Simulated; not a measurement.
# NaTeO3 (Pm-3m): equation of state with a fit from a Python script

Where is the equilibrium volume of NaTeO3 (Pm-3m), and how stiff is it? The task is an equation of state with a fit, for NaTeO3 (Pm-3m).

All numbers are computed with the Python package of the program. Level of theory: DFT PBEsol, plane waves, PAW.

### 1 Starting point

Symmetry: Pm-3m, No. 221, cubic system. Conventional cell: a = 4.066 Å, b = 4.066 Å, c = 4.066 Å, α = 90.00°, β = 90.00°, γ = 90.00°. Around Na (site symmetry m-3m) lie 12 O at 2.88 Å. Te (site symmetry m-3m) is surrounded by 6 O at 2.03 Å. Around O (site symmetry 4/mmm) lie 2 Te at 2.03 Å and 4 Na at 2.88 Å and 8 O at 2.88 Å.

The script holds or builds the structure itself.

### 2 Script

Contents of eos.py:

```python
"""Energy against volume for NaTeO3, with a fit."""

import warnings

import dft as az
import numpy as np
from scipy.optimize import curve_fit

VECTORS = np.array([
    [4.066369, 0.0, 0.0],
    [0.0, 4.066369, 0.0],
    [0.0, 0.0, 4.066369],
])
SITES = [
    ("Na", [0.0, 0.0, 0.0]),
    ("Te", [0.5, 0.5, 0.5]),
    ("O", [0.5, 0.5, 0.0]),
    ("O", [0.5, 0.0, 0.5]),
    ("O", [0.0, 0.5, 0.5]),
]


def make_crystal(cell):
    crystal = az.Crystal(lattice=az.Lattice.of(cell))
    for symbol, position in SITES:
        crystal = crystal.atom(symbol, position)
    return crystal

def vinet(v, e0, v0, b0, b1):
    eta = (v / v0) ** (1 / 3)
    return e0 + 2 * b0 * v0 / (b1 - 1) ** 2 * (2 - (5 + 3 * b1 * (eta - 1) - 3 * eta) * np.exp(-1.5 * (b1 - 1) * (eta - 1)))


def main() -> None:
    warnings.simplefilter("ignore", az.DeckWarning)

    # scale the volume, keep shape and fractions
    volumes, energies = [], []
    for scale in np.linspace(0.88, 1.12, 7):
        cell = VECTORS * scale ** (1 / 3)
        calc = (
            make_crystal(cell).calculation()
            .functional(az.Functional.PBESOL)
            .occupations("fermi_dirac", width=0.05)
            .basis(420)
            .pseudopotentials("paw")
            .kpoints(6, 6, 6)
        )
        data = calc.run(threads=1).report
        volumes.append(abs(np.linalg.det(cell)) / len(SITES))
        energies.append(data["free_energy_ev"] / len(SITES))
        print(f"V = {volumes[-1]:8.4f} A^3/atom  F = {energies[-1]:.5f} eV/atom")

    guess = (min(energies), volumes[int(np.argmin(energies))], 0.5, 4.5)
    (e0, v0, b0, b1), _ = curve_fit(vinet, np.array(volumes), np.array(energies), p0=guess, maxfev=20000)
    print(f"Vinet fit: V0 = {v0:.4f} A^3/atom, B0 = {160.21766 * b0:.1f} GPa, B1 = {b1:.2f}")
    print("largest residual", round(1000 * float(np.abs(vinet(np.array(volumes), e0, v0, b0, b1) - energies).max()), 3), "meV/atom")


if __name__ == "__main__":
    main()
```

### 3 The input behind the calls

The engine receives this input (first run):

```yaml
crystal:
  lattice:
    - [3.896736234548907, 0.0, 0.0]
    - [0.0, 3.896736234548907, 0.0]
    - [0.0, 0.0, 3.896736234548907]
  atoms:
    - { symbol: Na, position: [0.0, 0.0, 0.0] }
    - { symbol: Te, position: [0.5, 0.5, 0.5] }
    - { symbol: O, position: [0.5, 0.5, 0.0] }
    - { symbol: O, position: [0.5, 0.0, 0.5] }
    - { symbol: O, position: [0.0, 0.5, 0.5] }
basis:
  ecutwfc: 420.0
kpoints:
  mp_grid:
    grid: [6, 6, 6]
hamiltonian:
  xc: pbesol
  pseudopotentials:
    kind: paw
scf:
  occupations:
    method: fermi_dirac
    width: 0.05
```

### 4 Launch

Launch:

```bash
$ python eos.py
```

The program printed:

```text
V =  11.8340 A^3/atom  F = -2011.59239 eV/atom
V =  12.3720 A^3/atom  F = -2011.64198 eV/atom
V =  12.9099 A^3/atom  F = -2011.66322 eV/atom
V =  13.4478 A^3/atom  F = -2011.66212 eV/atom
V =  13.9857 A^3/atom  F = -2011.64343 eV/atom
V =  14.5236 A^3/atom  F = -2011.61094 eV/atom
V =  15.0615 A^3/atom  F = -2011.56770 eV/atom
Vinet fit: V0 = 13.1438 A^3/atom, B0 = 146.0 GPa, B1 = 4.84
largest residual 0.008 meV/atom
```

Run time: 14 s. Hardware: 1 thread, shared host.

### 5 What changed from run to run

The engine's inputs for some of the other runs:

Run 2, against run 1:

```diff
@@ -3,3 +3,3 @@
-    - [3.896736234548907, 0.0, 0.0]
-    - [0.0, 3.896736234548907, 0.0]
-    - [0.0, 0.0, 3.896736234548907]
+    - [3.954905052682743, 0.0, 0.0]
+    - [0.0, 3.954905052682743, 0.0]
+    - [0.0, 0.0, 3.954905052682743]
```

Run 6, against run 1:

```diff
@@ -3,3 +3,3 @@
-    - [3.896736234548907, 0.0, 0.0]
-    - [0.0, 3.896736234548907, 0.0]
-    - [0.0, 0.0, 3.896736234548907]
+    - [4.1720359081870635, 0.0, 0.0]
+    - [0.0, 4.1720359081870635, 0.0]
+    - [0.0, 0.0, 4.1720359081870635]
```

Run 7, against run 1:

```diff
@@ -3,3 +3,3 @@
-    - [3.896736234548907, 0.0, 0.0]
-    - [0.0, 3.896736234548907, 0.0]
-    - [0.0, 0.0, 3.896736234548907]
+    - [4.222919409690034, 0.0, 0.0]
+    - [0.0, 4.222919409690034, 0.0]
+    - [0.0, 0.0, 4.222919409690034]
```

Lines on the test bed's own set-up are left out of the output.

### 6 Run by run

From the records of these 7 runs:

```csv
run,volume (Å³/atom),energy from run 3 (meV/atom),SCF cycles,CPU time (s)
1,11.834,70.83,7,1.6
2,12.372,21.24,7,1.6
3,12.910,0.00,7,1.7
4,13.448,1.10,7,1.7
5,13.986,19.78,7,1.8
6,14.524,52.28,7,1.7
7,15.062,95.51,7,1.7
```

Energies are free energies F = E - TS of the smeared occupations. 

### 7 Summary of results

| quantity | value |
| --- | --- |
| runs compared | 7 |
| range of energy | 95.51 meV/atom |
| lowest point, volume (Å³/atom) | 12.910 |
| equilibrium volume (fit) | 13.14 Å³/atom |
| bulk modulus (fit) | 146 GPa |

What this shows: A third-order Birch-Murnaghan fit through the 7 points (the script's own form differs a little) has its minimum at 13.14 Å³ an atom, 2.3 % below the typed cell, with a bulk modulus of 146 GPa and dB/dP = 4.9. From that minimum the energy rises by 72.8 meV an atom on the compressed side and 97.5 meV on the expanded side. Notes:
- The cell holds an odd number of electrons and is run without spin, so a magnetic state may lie lower.
- The mesh is modest for a metal, so energies can be off by several to tens of meV an atom and pressures by half a GPa or more; differences at equal mesh fare better.
- The structure comes from a database of computed cells and needn't be a stable or known phase.
